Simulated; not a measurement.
# GaH3+ (doublet): the correlation ladder at distance Ga1–H3 = 2.428 Å, cc-pVDZ

How much of the correlation energy of GaH3+ (doublet) does each wave-function method recover here?

Program: an electronic-structure code, Gaussian basis. Level of theory: cc-pVDZ, core rule «outside noble gas», up to 14 orbitals frozen. These are calculated values, not measurements.

Plan: UHF; CCSD(T) on ROHF; CCSD(T) on UHF; BCCD(T) on ROHF; CISD as a restricted active space (open shells left free, so some higher excitations enter); CCSDT(Q) on ROHF; CCSDT(Q) on UHF; CASSCF and MRCISD+Q, 3 electrons in 3 orbitals; CASSCF and NEVPT2, 3 electrons in 3 orbitals; Full CI.

37 further runs of the same task are left out: 23 for a known fault of the program, 12 that didn't finish, 2 set aside as unsound or not needed. Runs told in other sessions of the task aren't counted.

### 1 What is computed

The geometry derives from a PBE0/def2-TZVP stationary point (not a proven minimum). One bond is set to the value named and the two fragments are kept rigid. No spin-orbit coupling is included. The filled d shell of Ga may be among the frozen orbitals whatever the setting's name suggests.

4 atoms, charge 1, spin multiplicity 2.

Atoms are counted from 1 here; the program's logs count them from 0.

Bond lengths: Ga1–H4 1.532 Å.

In the tables R marks a restricted open-shell determinant and U an unrestricted one; 'pair' is the active space of 3 electrons in 3 orbitals; energies count from the table's Hartree-Fock row.

### 2 UHF

Input file in.yaml:

```yaml
crystal:
  periodic: [false, false, false]
  atoms:
    - {symbol: Ga, position_ang: [0.000000, 0.024344, 0.012374]}
    - {symbol: H, position_ang: [0.000000, -2.048247, 0.012374]}
    - {symbol: H, position_ang: [0.000000, 0.217857, -2.407902]}
    - {symbol: H, position_ang: [0.000000, 0.146449, 1.539544]}
basis:
  gaussian: {orbitals: cc-pVDZ}
total_charge: 1
magnetization: {spin_polarized: true, initial_magnetization: 1}
hamiltonian: {xc: hf}
output: {orbitals: {seedname: orbitals}}
```

Launch:

```console
$ dft run in.yaml --threads 1 --pin off --events-out ev --progress --plain --max-ram 2393MiB
```

Output:

```text
Functional definition: HF
  name "HF"
  cite "Fock, Z. Phys. 61, 126 (1930) doi:10.1007/BF01340294"
  parent pbe
  exchange = exact_x
  correlation = 0
450 factors; integrals over basis functions are off by at most 1.4e-3 eV
mean field evaluation 1: about -52366.8340 eV, gradient 6.9e0 eV
mean field evaluation 2: about -52366.8396 eV, gradient 6.9e0 eV
mean field evaluation 4: about -52368.1358 eV, gradient 2.7e0 eV
mean field evaluation 8: about -52368.6971 eV, gradient 3.0e-1 eV
mean field evaluation 16: about -52368.5958 eV, gradient 2.6e0 eV
mean field evaluation 32: about -52362.3480 eV, gradient 1.6e1 eV
mean field -52368.70157885 eV, -1924.5142862420 hartree, gradient 2.2e-5 eV, S^2 1.326050; 3 other end points of the search recorded, 0 dependent functions left out
reference -52368.70157885 eV, -1924.5142862420 hartree; 17, 16 occupied and 25, 26 virtual orbitals, 450 factors
Total energy: -52368.70157885 eV, -1924.5142862420 hartree
```

Run time: 0.78 s. Hardware: 1 thread of Arm Neoverse V1, shared host.

From the report: ⟨S²⟩ of the determinant 1.326 (pure doublet: 0.75). The determinant of HF (⟨S²⟩ 1.33) is far from a pure spin state, so its energy mixes those of several spin states; that is harmless only where they are near-degenerate.

### 3 CCSD(T) on ROHF

in.yaml: that of step 2 with these lines changed.

```diff
@@ -10,4 +10,3 @@
 total_charge: 1
-magnetization: {spin_polarized: true, initial_magnetization: 1}
-hamiltonian: {xc: hf}
-output: {orbitals: {seedname: orbitals}}
+magnetization: {spin_polarized: false, initial_magnetization: 1}
+correlation: {method: ccsd_t, electrons: outside_noble_gas}
```

Same command.

Output (excerpt; [...] marks lines left out):

```text
Functional definition: HF
  name "HF"
  cite "Fock, Z. Phys. 61, 126 (1930) doi:10.1007/BF01340294"
  parent pbe
[...]
450 factors; integrals over basis functions are off by at most 1.4e-3 eV
[...]
mean field -52367.95229353 eV, -1924.4867505141 hartree, gradient 6.9e-6 eV, S^2 0.750000; 5 other end points of the search recorded, 0 dependent functions left out
[...]
determinant -52367.95229353 eV, -1924.4867505141 hartree, with singles and doubles -52370.53351337 eV, -1924.5816085939 hartree
determinant -52367.56653953 eV, -1924.4725743163 hartree, with singles and doubles -52370.31883865 eV, -1924.5737194434 hartree
determinant -52367.29455412 eV, -1924.4625790368 hartree, with singles and doubles -52370.53951335 eV, -1924.5818290891 hartree
determinant -52367.95229353 eV, -1924.4867505141 hartree, with singles and doubles -52370.50626618 eV, -1924.5806072782 hartree
[...]
determinant -52367.29455412 eV, -1924.4625790368 hartree, with singles and doubles -52370.51315651 eV, -1924.5808604931 hartree
determinant -52367.22249902 eV, -1924.4599310607 hartree, with singles and doubles -52370.52535783 eV, -1924.5813088833 hartree
determinant -52367.22249902 eV, -1924.4599310607 hartree, with singles and doubles -52370.52766462 eV, -1924.5813936561 hartree
unrestricted determinant -52368.70157885 eV, -1924.5142862420 hartree, S^2 1.3260
14 core orbitals not correlated: weight in the atoms' cores, before any rotation towards them, 0.999 or more for the frozen orbitals, at most 0.001 for the correlated occupied ones
reference -52367.95229353 eV, -1924.4867505141 hartree; 3, 2 occupied and 25, 26 virtual orbitals, 450 factors
second order -1.66961327 eV of doubles, -0.01905593 eV of singles
cycle   1  -2.56448301 eV  change    4.5e-7 eV  update   2.8e-6
perturbative correction -0.06908733 eV, -0.0025389127 hartree
Total energy: -52370.58586387 eV, -1924.5835324392 hartree
```

It took 3.7 s on 1 thread of Arm Neoverse V1, shared host.

From the report: correlation -2.6336 eV; T1 0.062; largest double amplitude 0.22.

### 4 CCSD(T) on UHF

in.yaml: that of step 3 with these lines changed.

```diff
@@ -10,3 +10,3 @@
 total_charge: 1
-magnetization: {spin_polarized: false, initial_magnetization: 1}
+magnetization: {spin_polarized: true, initial_magnetization: 1}
 correlation: {method: ccsd_t, electrons: outside_noble_gas}
```

Same command.

Output (excerpt; [...] marks lines left out):

```text
Functional definition: HF
  name "HF"
  cite "Fock, Z. Phys. 61, 126 (1930) doi:10.1007/BF01340294"
  parent pbe
[...]
450 factors; integrals over basis functions are off by at most 1.4e-3 eV
[...]
mean field -52368.70157885 eV, -1924.5142862420 hartree, gradient 2.5e-6 eV, S^2 1.326049; 9 other end points of the search recorded, 0 dependent functions left out
determinant -52368.70157885 eV, -1924.5142862420 hartree, with singles and doubles -52370.46378491 eV, -1924.5790461202 hartree
determinant -52368.43574573 eV, -1924.5045170548 hartree, with singles and doubles -52370.30965360 eV, -1924.5733818989 hartree
determinant -52367.79406971 eV, -1924.4809358961 hartree, with singles and doubles -52369.52947176 eV, -1924.5447107452 hartree
determinant -52366.55106442 eV, -1924.4352562943 hartree, with singles and doubles -52368.92433172 eV, -1924.5224722588 hartree
determinant -52368.70157885 eV, -1924.5142862420 hartree, with singles and doubles -52370.51365554 eV, -1924.5808788320 hartree
determinant -52368.43574573 eV, -1924.5045170548 hartree, with singles and doubles -52370.41164285 eV, -1924.5771299346 hartree
determinant -52367.97133289 eV, -1924.4874501977 hartree, with singles and doubles -52370.52669551 eV, -1924.5813580419 hartree
determinant -52367.50604402 eV, -1924.4703511472 hartree, with singles and doubles -52370.16726393 eV, -1924.5681491752 hartree
14 core orbitals not correlated: weight in the atoms' cores, before any rotation towards them, 0.998 or more for the frozen orbitals, at most 0.001 for the correlated occupied ones
reference -52368.70157885 eV, -1924.5142862420 hartree; 3, 2 occupied and 25, 26 virtual orbitals, 450 factors
second order -1.03467358 eV of doubles, -0.00000000 eV of singles
cycle   1  -1.81207580 eV  change    8.9e-7 eV  update   2.7e-6
perturbative correction -0.05681371 eV, -0.0020878654 hartree
Total energy: -52370.57046837 eV, -1924.5829666648 hartree
```

It took 3.2 s on 1 thread of Arm Neoverse V1, shared host.

From the report: ⟨S²⟩ of the determinant 1.326 (pure doublet: 0.75); correlation -1.8689 eV; T1 0.090; largest double amplitude 0.21. The determinant of CCSD(T) (⟨S²⟩ 1.33) is far from a pure spin state, so its energy mixes those of several spin states; high orders of coupled cluster remove much of that, low ones don't.

### 5 BCCD(T) on ROHF

in.yaml: that of step 4 with these lines changed.

```diff
@@ -10,3 +10,3 @@
 total_charge: 1
-magnetization: {spin_polarized: true, initial_magnetization: 1}
-correlation: {method: ccsd_t, electrons: outside_noble_gas}
+magnetization: {spin_polarized: false, initial_magnetization: 1}
+correlation: {method: bccd_t, electrons: outside_noble_gas}
```

Launched as before.

Output (excerpt; [...] marks lines left out):

```text
Functional definition: HF
  name "HF"
  cite "Fock, Z. Phys. 61, 126 (1930) doi:10.1007/BF01340294"
  parent pbe
[...]
450 factors; integrals over basis functions are off by at most 1.4e-3 eV
[...]
mean field -52367.95229353 eV, -1924.4867505141 hartree, gradient 6.9e-6 eV, S^2 0.750000; 5 other end points of the search recorded, 0 dependent functions left out
[...]
determinant -52367.95229353 eV, -1924.4867505141 hartree, with singles and doubles -52370.53351337 eV, -1924.5816085939 hartree
determinant -52367.56653953 eV, -1924.4725743163 hartree, with singles and doubles -52370.31883865 eV, -1924.5737194434 hartree
determinant -52367.29455412 eV, -1924.4625790368 hartree, with singles and doubles -52370.53951335 eV, -1924.5818290891 hartree
determinant -52367.95229353 eV, -1924.4867505141 hartree, with singles and doubles -52370.50626618 eV, -1924.5806072782 hartree
[...]
determinant -52367.29455412 eV, -1924.4625790368 hartree, with singles and doubles -52370.51315651 eV, -1924.5808604931 hartree
determinant -52367.22249902 eV, -1924.4599310607 hartree, with singles and doubles -52370.52535783 eV, -1924.5813088833 hartree
determinant -52367.22249902 eV, -1924.4599310607 hartree, with singles and doubles -52370.52766462 eV, -1924.5813936561 hartree
unrestricted determinant -52368.70157885 eV, -1924.5142862420 hartree, S^2 1.3260
14 core orbitals not correlated: weight in the atoms' cores, before any rotation towards them, 0.999 or more for the frozen orbitals, at most 0.001 for the correlated occupied ones
reference -52367.95229353 eV, -1924.4867505141 hartree; 3, 2 occupied and 25, 26 virtual orbitals, 450 factors
second order -1.66961327 eV of doubles, -0.01905593 eV of singles
cycle   1  -2.58900937 eV  change   -2.5e-2 eV  update   1.8e-2
[...]
cycle  17  -2.57568745 eV  change    1.5e-6 eV  update   4.8e-6
perturbative correction -0.06299611 eV, -0.0023150645 hartree
Total energy: -52370.59097709 eV, -1924.5837203465 hartree
```

It took 4.1 s on 1 thread of Arm Neoverse V1, shared host.

From the report: correlation -2.6387 eV; largest double amplitude 0.21.

### 6 CISD as a restricted active space (open shells left free, so some higher excitations enter)

in.yaml: that of step 5 with these lines changed.

```diff
@@ -11,2 +11,2 @@
 magnetization: {spin_polarized: false, initial_magnetization: 1}
-correlation: {method: bccd_t, electrons: outside_noble_gas}
+correlation: {active_space: {ras: {orbitals: [2, 1, 25], electrons: 5, max_holes: 2, max_particles: 2}, fixed_orbitals: true}}
```

Same command.

Output:

```text
Functional definition: HF
  name "HF"
  cite "Fock, Z. Phys. 61, 126 (1930) doi:10.1007/BF01340294"
  parent pbe
  exchange = exact_x
  correlation = 0
450 factors; integrals over basis functions are off by at most 1.4e-3 eV
mean field evaluation 1: about -52366.7460 eV, gradient 7.7e0 eV
mean field evaluation 2: about -52366.7517 eV, gradient 7.7e0 eV
mean field evaluation 4: about -52367.4315 eV, gradient 1.6e0 eV
mean field evaluation 8: about -52367.4240 eV, gradient 2.3e0 eV
mean field evaluation 16: about -52367.9523 eV, gradient 4.0e-3 eV
mean field evaluation 32: about -52362.1274 eV, gradient 2.2e1 eV
mean field -52367.95229353 eV, -1924.4867505141 hartree, gradient 6.9e-6 eV, S^2 0.750000; 2 other end points of the search recorded, 0 dependent functions left out
reference -52367.95229353 eV, -1924.4867505141 hartree; 17, 16 occupied and 25, 26 virtual orbitals, 450 factors
state -52370.41187920 eV, -1924.5771386203 hartree
Total energy: -52370.41187920 eV, -1924.5771386203 hartree
```

It took 0.9 s on 1 thread of Arm Neoverse V1, shared host.

From the report: 4,222 determinants.

### 7 CCSDT(Q) on ROHF

in.yaml: that of step 6 with these lines changed.

```diff
@@ -11,2 +11,2 @@
 magnetization: {spin_polarized: false, initial_magnetization: 1}
-correlation: {active_space: {ras: {orbitals: [2, 1, 25], electrons: 5, max_holes: 2, max_particles: 2}, fixed_orbitals: true}}
+correlation: {method: ccsdt_q, electrons: outside_noble_gas}
```

Launched as before.

Output (excerpt; [...] marks lines left out):

```text
Functional definition: HF
  name "HF"
  cite "Fock, Z. Phys. 61, 126 (1930) doi:10.1007/BF01340294"
  parent pbe
[...]
811 factors; integrals over basis functions are off by at most 2.4e-7 eV
[...]
mean field -52367.95236097 eV, -1924.4867529926 hartree, gradient 9.2e-6 eV, S^2 0.750000; 5 other end points of the search recorded, 0 dependent functions left out
[...]
determinant -52367.95236097 eV, -1924.4867529926 hartree, with singles and doubles -52370.53360345 eV, -1924.5816119043 hartree
determinant -52367.56660328 eV, -1924.4725766589 hartree, with singles and doubles -52370.31892112 eV, -1924.5737224739 hartree
determinant -52367.29461691 eV, -1924.4625813443 hartree, with singles and doubles -52370.53960001 eV, -1924.5818322736 hartree
determinant -52367.95236097 eV, -1924.4867529926 hartree, with singles and doubles -52370.50634538 eV, -1924.5806101886 hartree
[...]
determinant -52367.29461691 eV, -1924.4625813443 hartree, with singles and doubles -52370.51323501 eV, -1924.5808633777 hartree
determinant -52367.22256221 eV, -1924.4599333831 hartree, with singles and doubles -52370.52543541 eV, -1924.5813117341 hartree
determinant -52367.22256221 eV, -1924.4599333831 hartree, with singles and doubles -52370.52774350 eV, -1924.5813965549 hartree
unrestricted determinant -52368.70165154 eV, -1924.5142889132 hartree, S^2 1.3261
14 core orbitals not correlated: weight in the atoms' cores, before any rotation towards them, 0.999 or more for the frozen orbitals, at most 0.001 for the correlated occupied ones
reference -52367.95236097 eV, -1924.4867529926 hartree; 3, 2 occupied and 25, 26 virtual orbitals, 811 factors
second order -1.66965479 eV of doubles, -0.01905593 eV of singles
cycle   1  -2.13042114 eV  change   -4.4e-1 eV  update   8.9e-2
[...]
cycle  30  -2.66779966 eV  change   -6.6e-8 eV  update   1.2e-7
perturbative correction -0.00228456 eV, -0.0000839560 hartree
Total energy: -52370.62244519 eV, -1924.5848767778 hartree
```

Run time: 9.5 s. Hardware: 1 thread of Arm Neoverse V1, shared host.

From the report: correlation -2.6701 eV; T1 0.071; largest double amplitude 0.25.

(Part 1 of 2 ends here.)
